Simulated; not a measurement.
# SrLa2Al2O7 (I4/mmm): melt, quench and glass, part 4 of 4

Aim: pack the atoms of SrLa2Al2O7 (I4/mmm) at random at 1.15 times the crystal's volume, melt them at 3300 K, quench, and relax to a glass.

DFT PBE, scalar-relativistic, plane waves, PAW.

## (15) The glass on a finer mesh

input.yaml reads:

```yaml
crystal:
  lattice:
    - [7.1411759059, 0.0, 0.0]
    - [0.0, 7.1411759059, 0.0]
    - [0.0, 0.0, 7.1411759059]
  atoms:
    - { symbol: Al, position: [0.8990753704, 1.0145572711, 0.7540428935] }
    - { symbol: Al, position: [0.3215393896, 0.7369453036, 0.5552915959] }
    - { symbol: Al, position: [0.5881991465, -0.0027471921, 0.5144315513] }
    - { symbol: Al, position: [0.9253631103, 0.757964004, 0.4346564679] }
    - { symbol: La, position: [0.1422673489, 0.6947566128, 1.0035211517] }
    - { symbol: La, position: [0.7171824401, 0.4297239744, 0.6240868064] }
    - { symbol: La, position: [0.2188140059, 0.1197050362, 0.3156493828] }
    - { symbol: La, position: [0.7977094525, 0.269042886, 0.1413833166] }
    - { symbol: O, position: [0.6674406033, 0.4691633472, 0.9406410305] }
    - { symbol: O, position: [0.1620948458, 0.7556422718, 0.3603416163] }
    - { symbol: O, position: [-0.0732755651, 0.7685169262, 0.6842008365] }
    - { symbol: O, position: [0.5544368008, 0.7412371001, 0.4686121948] }
    - { symbol: O, position: [1.0026465308, 0.2185780021, 0.6531180204] }
    - { symbol: O, position: [0.8157506104, 0.9737844817, 0.3727180151] }
    - { symbol: O, position: [0.3334859608, 0.9823176474, 0.6011803867] }
    - { symbol: O, position: [0.9363842135, -0.0258047979, 0.9991932284] }
    - { symbol: O, position: [0.3069498015, 0.5773338934, 0.7414545441] }
    - { symbol: O, position: [0.1214909502, 0.3601225155, 0.1014336997] }
    - { symbol: O, position: [0.8416246384, 0.5511869132, 0.3279233721] }
    - { symbol: O, position: [0.3503387028, -0.0518741392, 0.0710200582] }
    - { symbol: O, position: [0.5370200873, 0.2203537589, 0.3886951497] }
    - { symbol: O, position: [0.660859722, 1.0852195341, 0.739778403] }
    - { symbol: Sr, position: [0.6404684421, 0.7728146742, 0.0989168172] }
    - { symbol: Sr, position: [0.3034284183, 0.2280060941, 0.8340275232] }
basis:
  ecutwfc: 420
kpoints:
  mp_grid: { grid: [2, 2, 2] }
hamiltonian:
  xc: pbe
scf:
  occupations: { method: gaussian, width: 0.05 }
  n_extra_bands: 168
output:
  forces: true
  stress: true
  eigenvalues: true
  populations: true
  dos: { projected: true, de: 0.05 }
  bader: true
  write_density: true
  write_potential: true
  elf: true
  volumetric_format: npy
```

The run is started by

```
dft run input.yaml --threads 8 --pin off --max-ram 14336MiB --backend cpu --events-out ev --progress --plain --runs-dir out
```

Standard output:

```text
Warning: RAYON_NUM_THREADS=8 ignored (pool sized by the plan → 8); use --threads N
La: projections on atomic orbitals take those of the free atom [Kr 4d10] 4f0 5s2 5p6 5d1 6s2, of charge +0.00 (hamiltonian.pseudopotentials.projection_atoms); the dataset's partial waves leave at most 1.9e-5 of an orbital's norm unspanned inside its sphere
scf.n_extra_bands = 168 over 80 filled bands (N_el = 160.0): the run solves 248 bands
Engine: dft, x86_64-unknown-linux-gnu
Pseudopotentials: kind: paw
Pseudopotential: Al, paw, valence charge 3, recommended cutoff 420 eV (normal), Al.paw
Pseudopotential: La, paw, valence charge 11, recommended cutoff 420 eV (normal), La.paw
Pseudopotential: O, paw, valence charge 6, recommended cutoff 420 eV (normal), O.paw
Pseudopotential: Sr, paw, valence charge 10, recommended cutoff 420 eV (normal), Sr.paw
Functional definition: PBE
  parameter kappa = 0.804
  parameter beta = 0.06672455060314922
  exchange = pbe_x(kappa = kappa, mu = beta*pi^2/3)
  correlation = pbe_c(beta = beta)
Crystal: 24 atoms, lattice volume = 364.174 Å³
Basis set: ecut = 420 eV, 7123 PW (Γ), exchange–correlation on 96×96×96 points (8 copies of the dense FFT grid, shifted against one another)
Bands: 248, of which v1, the nominal top of the filled ones, is band 80 counted from 1 (79 counted from 0)
Symmetry: 1 space group operations
Space group: P1 (ITA 1), of the structure as read, at distance tolerance 7.1e-5 Å
k-points: 8
Non-local potential: Al, projectors of the file, l = 0: 2, l = 1: 2, l = 2: 1
Non-local potential: La, projectors of the file, l = 0: 3, l = 1: 2, l = 2: 2, l = 3: 3
Non-local potential: O, projectors of the file, l = 0: 2, l = 1: 2, l = 2: 1
Non-local potential: Sr, projectors of the file, l = 0: 3, l = 1: 2, l = 2: 2
PAW form: soft (Blöchl's): semilocal exchange-correlation on the pseudo side does not see the compensation charge
PAW one-centre angular grid: Al, 110 points (default); XC on 64 Gauss nodes
PAW one-centre angular grid: La, 590 points (default); XC on 64 Gauss nodes
PAW one-centre angular grid: O, 110 points (default); XC on 64 Gauss nodes
PAW one-centre angular grid: Sr, 110 points (default); XC on 64 Gauss nodes
Initial density: superposition of atomic densities (neutral atoms: chi_scale 0, normalization atom), corrected by the library's trained network
Initial wavefunctions: pseudopotential atomic-orbital guess
Functional: x = pbe(κ = 0.804, μ = 0.2195149727645171), c = pbe(β = 0.06672455060314922)
SCF iter   1: F=—  HF=-42220.267549 eV  |F-HF|=—  |Δ(HF+E_count)|=         —  Δρ=3.04e-3  dr2=3.12e-2  ethr=1.77e-3  ⟨swp⟩=6.0  Hψ=10356  notcnv=0  defer=748
preconditioner: auto → Resta (q_TF=auto, 2.379 Å⁻¹)  ε∞=2.2  [insulator: Δε(μ)=3.466 eV  Ē_g=21.942 eV  σ=0.050 eV  W_gap=1.00  n_scr=80 (ndim 8)  ℏωp=23.7 eV  f_vac=0.047  D(μ)=0.00/eV (n_scr^D=0)  ε∞_Penn≈2.2]
SCF iter   2: F=—  HF=-42220.276249 eV  |F-HF|=—  |Δ(HF+E_count)|=   8.70e-3  Δρ=2.09e-3  dr2=1.08e-2  ethr=1.95e-5  ⟨swp⟩=2.0  Hψ=2594  notcnv=0  defer=1036
SCF iter   3: F=—  HF=-42220.275860 eV  |F-HF|=—  |Δ(HF+E_count)|=   3.89e-4  Δρ=8.63e-4  dr2=1.93e-3  ethr=6.76e-6  ⟨swp⟩=2.0  Hψ=1215  notcnv=0  defer=1036
SCF iter   4: F=—  HF=-42220.277054 eV  |F-HF|=—  |Δ(HF+E_count)|=   1.19e-3  Δρ=3.72e-4  dr2=4.12e-4  ethr=1.20e-6  ⟨swp⟩=2.0  Hψ=1268  notcnv=0  defer=1036
SCF iter   5: F=—  HF=-42220.277120 eV  |F-HF|=—  |Δ(HF+E_count)|=   6.65e-5  Δρ=1.14e-4  dr2=4.91e-5  ethr=2.58e-7  ⟨swp⟩=2.0  Hψ=1159  notcnv=0  defer=1036
SCF iter   6: F=—  HF=-42220.277478 eV  |F-HF|=—  |Δ(HF+E_count)|=   3.58e-4  Δρ=5.31e-5  dr2=9.44e-6  ethr=3.07e-8  ⟨swp⟩=2.8  Hψ=2254  notcnv=0  defer=1082
SCF iter   7: F=—  HF=-42220.277485 eV  |F-HF|=—  |Δ(HF+E_count)|=   7.00e-6  Δρ=2.50e-5  dr2=2.04e-6  ethr=5.90e-9  ⟨swp⟩=2.0  Hψ=1225  notcnv=0  defer=1082
SCF iter   8: F=—  HF=-42220.277486 eV  |F-HF|=—  |Δ(HF+E_count)|=   5.45e-7  Δρ=1.04e-5  dr2=3.45e-7  ethr=1.27e-9  ⟨swp⟩=2.0  Hψ=1371  notcnv=0  defer=1089
SCF iter   9: F=-42220.277486 eV  HF=-42220.277486 eV  |F-HF|=2.90e-8  |Δ(HF+E_count)|=   2.52e-7  Δρ=3.97e-6  dr2=5.32e-8  ethr=6.25e-11  ⟨swp⟩=18.9  Hψ=17499  notcnv=0
SCF 1 converged in 9 iterations: F = -42220.277486 eV  dr2 = 5.32e-8
SCF converged after 9 iterations
Free energy (F): -42220.277486 eV
Harris-Foulkes:  -42220.277486 eV  (|F-HF|=2.90e-8)
Internal energy: -42220.277486 eV  (E = F + TS)
E sigma→0 (E₀):  -42220.277486 eV
Fermi energy:    8.959206 eV
--- Per-component energies (eV) ---
  E_band       = -346.427905
  E_kinetic    = 3834.256071
  E_local      = -8058.790890  (includes V_loc(G=0)·N_el)
  E_nonlocal   = 1500.603263
  E_hartree    = 2801.330402
  E_xc         = -2112.324319
  E_vxc        = -2369.218113  (∫ρ·V_xc dr)
  E_paw        = -31142.452959  (= ΣΔE_a)
  E_vpaw       = -855.976018  (= ΣTr[D̂ρ^β])
  E_aug_tail   = 0.034295  (compensation charges beyond the density's cutoff)
  E_ewald      = -9042.933349
  E_smearing   = -0.000000  (= −TS)
  E_closure    = 0.000000  (closes the sum)
  Σ components = -42220.277486   (vs F -42220.277486, Δ=0.00e0)
--- Forces (eV/Å), atoms counted from 1 ---
  atom   1  Al    -0.02509243     0.00429286     0.02039847
  atom   2  Al     0.02890568    -0.04901508     0.02176321
  atom   3  Al    -0.02205569    -0.00199814     0.01316026
  atom   4  Al     0.00521869     0.03192482    -0.03002186
  atom   5  La     0.02903731    -0.08127129    -0.11250163
  atom   6  La    -0.03973722     0.01912307     0.11928711
  atom   7  La    -0.07722307     0.01824667    -0.02141730
  atom   8  La    -0.05644586     0.15463814     0.02273381
  atom   9  O      0.11656988    -0.00574500    -0.07990984
  atom  10  O     -0.00196861    -0.04220943    -0.00298714
  atom  11  O      0.10657321     0.00760456     0.02562521
  atom  12  O      0.00648243     0.00200958    -0.02430942
  atom  13  O      0.00573339    -0.02123220     0.10453371
  atom  14  O      0.06765616    -0.05663458    -0.05222918
  atom  15  O     -0.04895235     0.02213936    -0.04795589
  atom  16  O      0.03401404    -0.02312498    -0.03629651
  atom  17  O     -0.05779633     0.02101985     0.00834000
  atom  18  O      0.10141462    -0.00096078    -0.00837232
  atom  19  O     -0.07421915    -0.12560795    -0.05016279
  atom  20  O     -0.00599127    -0.03676132     0.02368924
  atom  21  O      0.00525029     0.03901393     0.06098412
  atom  22  O      0.02821903     0.07404969     0.01865154
  atom  23  Sr    -0.13248258     0.03700770     0.03838195
  atom  24  Sr     0.00685066     0.01348819    -0.01133228
  max |Σ_I F_I| component: 5.24e-5 eV/Å
--- Stress (GPa, compression-positive) ---
        4.733914       0.416221       1.021533
        0.416220      -3.929250       1.275097
        1.021524       1.275094       0.159329
  P = ⅓ Tr σ = 0.3213 GPa (3.213 kbar)
--- Band table (eV; the first three rows and the last of 8) ---
  k-point 0: bands = ["-25.5841", "-25.0472", "-23.1244", "-23.0941", "-22.9195", "-22.8094", "-10.7170", "-10.2459", "-10.1865", "-10.0746", "-9.9027", "-9.6479", "-9.5456", "-9.5097", "-9.3757", "-9.3490", "-9.1063", "-9.0373", "-8.8048", "-8.7030", "-7.6089", "-7.5547", "-7.4037", "-7.1381", "-7.0264", "-6.9269", "-6.8541", "-6.7405", "-6.6364", "-6.4746", "-6.3605", "-6.3260", "-6.2106", "-6.1410", "-5.9668", "-5.4907", "-5.2244", "-5.0320", "2.0840", "2.3880", "2.6681", "3.0165", "3.4449", "3.7215", "3.8030", "4.0557", "4.1617", "4.2288", "4.3594", "4.5094", "4.6716", "4.8613", "4.9207", "5.0398", "5.1752", "5.2551", "5.3276", "5.4201", "5.5049", "5.5467", "5.5926", "5.7399", "5.8318", "5.8882", "5.9378", "6.0499", "6.0922", "6.1204", "6.1691", "6.2739", "6.3534", "6.4393", "6.4837", "6.5412", "6.6073", "6.6830", "6.7261", "6.8436", "7.0139", "7.2251", "10.6934", "11.2089", "11.4188", "11.5391", "11.5941", "11.6166", "11.6241", "11.6627", "11.6708", "11.7174", "11.7378", "11.7535", "11.7782", "11.8166", "11.8318", "11.8511", "11.8958", "11.9325", "11.9424", "11.9899", "12.0244", "12.0293", "12.0732", "12.0925", "12.1071", "12.1315", "12.1688", "12.2198", "12.2774", "12.3335", "12.3775", "12.4849", "12.6967", "12.7962", "12.8645", "13.0906", "13.2200", "13.4275", "13.5426", "13.7053", "13.9003", "14.0717", "14.2311", "14.2828", "14.3905", "14.6081", "14.6430", "15.0092", "15.0744", "15.2273", "15.3719", "15.4845", "15.6762", "15.7562", "15.9087", "15.9885", "16.1165", "16.1813", "16.4760", "16.5076", "16.7953", "16.9423", "17.1527", "17.1814", "17.4500", "17.7235", "17.8346", "17.8908", "18.0438", "18.2468", "18.4872", "18.7450", "18.8450", "19.0235", "19.1885", "19.5364", "19.9176", "20.1603", "20.2823", "20.4220", "20.7780", "20.9002", "20.9736", "21.0430", "21.2384", "21.5250", "21.7046", "21.7889", "22.0645", "22.3761", "22.6487", "22.7436", "22.8892", "23.1219", "23.2346", "23.3484", "23.5055", "23.6784", "23.8870", "23.9215", "24.3296", "24.4383", "24.5929", "24.6593", "24.8394", "25.0219", "25.0600", "25.1746", "25.4057", "25.6720", "25.9867", "26.2109", "26.3143", "26.3668", "26.7305", "26.7817", "27.1063", "27.2828", "27.3947", "27.5323", "27.5833", "27.7591", "27.9057", "28.0782", "28.1614", "28.3901", "28.4347", "28.6292", "28.8409", "28.8913", "29.0974", "29.2187", "29.4029", "29.5319", "29.7017", "29.8620", "29.9204", "30.0986", "30.2786", "30.4799", "30.5889", "30.6484", "30.8398", "30.9964", "31.2488", "31.3315", "31.3993", "31.4717", "31.5613", "31.7586", "31.9396", "32.0350", "32.1921", "32.3394", "32.4637", "32.6562", "32.7628", "32.8563", "32.9894", "33.0283", "33.2324", "33.3644", "33.5920", "33.7274", "33.8369", "33.9569", "34.1287", "34.2492"]
[... 3 lines left out ...]
--- Löwdin populations: 24 sites ---
  site symbol       q [e]
     0     Al      1.8709
     1     Al      1.7866
     2     Al      1.8469
     3     Al      1.8511
     4     La      9.9890
     5     La      9.9336
     6     La     10.0251
     7     La     10.0750
     8      O      6.7046
     9      O      6.7811
    10      O      6.8116
    11      O      6.8638
    12      O      6.8587
    13      O      6.8345
    14      O      6.8515
    15      O      6.7857
    16      O      6.8248
    17      O      6.7057
    18      O      6.7407
    19      O      6.8117
    20      O      6.6990
    21      O      6.8559
    22     Sr      8.1647
    23     Sr      8.1911
  spilling = 0.007105 (of n_electrons = 160.000000)
--- Bader charges: 24 sites ---
  site symbol  charge [e]  shift [e]
     0     Al      2.4829     0.0023
     1     Al      2.4988     0.0024
     2     Al      2.5060     0.0018
     3     Al      2.4968     0.0024
     4     La      2.0628     0.0002
     5     La      2.0772     0.0001
     6     La      2.0354     0.0003
     7     La      2.0338     0.0001
     8      O     -1.3373     0.0001
     9      O     -1.6230     0.0010
    10      O     -1.6456     0.0010
    11      O     -1.6344     0.0010
    12      O     -1.5288     0.0007
    13      O     -1.6233     0.0008
    14      O     -1.5875     0.0010
    15      O     -1.5085     0.0006
    16      O     -1.5277     0.0009
    17      O     -1.3524     0.0002
    18      O     -1.4956     0.0008
    19      O     -1.3485     0.0003
    20      O     -1.4814     0.0004
    21      O     -1.6388     0.0011
    22     Sr      1.5628     0.0001
    23     Sr      1.5762     0.0002
  estimated error of the sums over rays = 5.6e-4 e
```

It took 32 s on 8 threads of AMD EPYC 7B13 (Zen 3), shared host; peak memory 2.7 GiB.

Read off: volume 15.174 Å³/atom, pressure 0.32 GPa, mesh gap 3.47 eV.

The density of states, summed over windows 1 eV wide (valence-band top at zero):

```csv
from,to,total,O 2p,La 4f,La 5d
-7,-6,0.00,0.00,0.00,0.00
-6,-5,1.68,1.22,0.01,0.07
-5,-4,6.35,4.59,0.03,0.24
-4,-3,9.11,6.88,0.04,0.54
-3,-2,16.71,13.47,0.13,1.41
-2,-1,27.32,23.29,0.40,1.89
-1,0,22.71,20.39,0.49,0.72
0,1,0.12,0.11,0.00,0.00
1,2,0.00,0.00,0.00,0.00
2,3,0.00,0.00,0.00,0.00
3,4,0.81,0.03,0.28,0.23
4,5,51.68,1.10,43.23,4.96
5,6,20.78,1.62,9.55,6.39
6,7,12.30,1.23,0.88,6.03
```

Density in a lattice plane of the grid's cell (edges 7.14 and 7.14 Å, at 0.756 of the third edge), which holds Al and O and Sr.

Ten even steps from '0' (0.01 e/Å³) to '9' (7.26 e/Å³):
```
012221100000000000000000
001111000000000000000000
000000000000000000000000
000000000000000000000000
100000000000000000000243
300000000000000000001598
200000000000000000001486
100000000000000000000122
000000000000122100000000
000000000001587300000000
001121000001588300000000
002675100000233100000000
013796200000000000000000
001453100000000000000000
000010000000000000000000
000000000000001221000000
000000000000013332100000
001111000000023223100000
012221100000013333100000
012222100000001221000000
```
Columns run along the first of these edges and rows up along the second, over one cell in 24 and 20 even steps from the bottom left corner. Atoms in the plane (fractional): Al at (0.32, 0.56), Al at (0.93, 0.43), O at (0.16, 0.36), O at (0.93, 0.68), O at (0.55, 0.47), Sr at (0.64, 0.10).

ELF in the same plane.

Ten even steps from ' ' (0.01) to '@' (0.87):
```
==%%@@%%@@@@%%==          --**####++..        ..
..**@@@@@@@@++..              ....              
....==****--..                          ..::::::
**::        ..::::::..              ..--**##%%%%
@@##::    ..::----::..              ::**@@@@@@@@
@@%%==..  ..------::..              --##@@%%==**
@@%%==..  ......      ..::----::    ::**@@%%**##
%%**::              ..==**####**--    ==%%@@@@@@
++::....::..        ==%%@@@@@@%%**::  ::++##%%%%
  ..==**####--    ..##@@%%**##@@%%--            
  **%%%%@@@@%%++  ::##@@%%++**@@%%--            
::%%@@##**%%@@##::..++%%@@@@@@@@**..  ..        
==%%@@**--##@@##::  ::++##%%%%**::    ....      
--##@@@@%%@@@@**..    ..::::..        ..........
..--**%%%%%%**::          ..::====::    ......  
    ....::..            ::##@@@@@@%%++..        
  --++++++--..    ..  ..**@@@@**##@@@@==        
--##@@@@@@%%++::........##@@##..::%%@@**        
**@@@@%%%%%%%%==........**@@@@****@@@@++      ..
**%%%%++++%%%%++....    ::%%@@@@@@@@##::      ..
```
Columns run along the first of these edges and rows up along the second, over one cell in 24 and 20 even steps from the bottom left corner. Atoms in the plane (fractional): Al at (0.32, 0.56), Al at (0.93, 0.43), O at (0.16, 0.36), O at (0.93, 0.68), O at (0.55, 0.47), Sr at (0.64, 0.10).

Both are smooth fields of the valence electrons: close to the nuclei they are not physical.

Outside the cores ELF peaks at 0.86 in the shell around O, 0.6 Å from O; 0.85 on the O–Al line, 0.7 Å from O.

## (16) Summary of results

The summary covers parts 1 to 4.

| quantity | value |
| --- | --- |
| liquid: length | 240 steps of 2 fs |
| liquid: temperature, first and last step | 3162 and 3439 K |
| liquid: temperature, second half | mean 3411 K, from 2181 to 4682 K |
| liquid: potential energy, second half | +64 meV/atom from this run's first step |
| quench: length | 240 steps of 2 fs |
| quench: temperature, first and last step | 3162 and 545 K |
| quench: temperature, second half | mean 1238 K, from 537 to 2279 K |
| quench: potential energy, second half | -364 meV/atom from this run's first step |
| glass over crystal | +191 meV/atom |
| volume of glass over crystal | 1.232 |
| gap on the mesh, glass and crystal | 3.47 eV, 2.94 eV |

What this shows: Liquid: Against a set 3300 K the second half averages 3411 K with a spread of 545 K (in equilibrium 24 atoms would scatter by about 550 K, over a far longer run). Over the second half O atoms stand 1.2 Å (root mean square) from where they began, and the farthest move is 2.7 Å. Quench: Under a schedule from 3300 to 300 K over 480 fs, the atoms average 723 K over the last tenth of the run. Such a rate, of order 10^16 K/s, is far beyond any furnace or quench, and the atoms lag the set-point. Over the second half O atoms stand 0.9 Å (root mean square) from where they began, and the farthest move is 1.7 Å. The glass lies 191 meV/atom above the crystal at +23.2 % in volume. It was relaxed at the zone centre and read on a 2×2×2 mesh, where it is no exact minimum (largest force component 0.15 eV/Å), and it is one small sample. The runs last under a picosecond at the zone centre alone, so the structures keep a memory of the random packing. Spin–orbit coupling is left out.
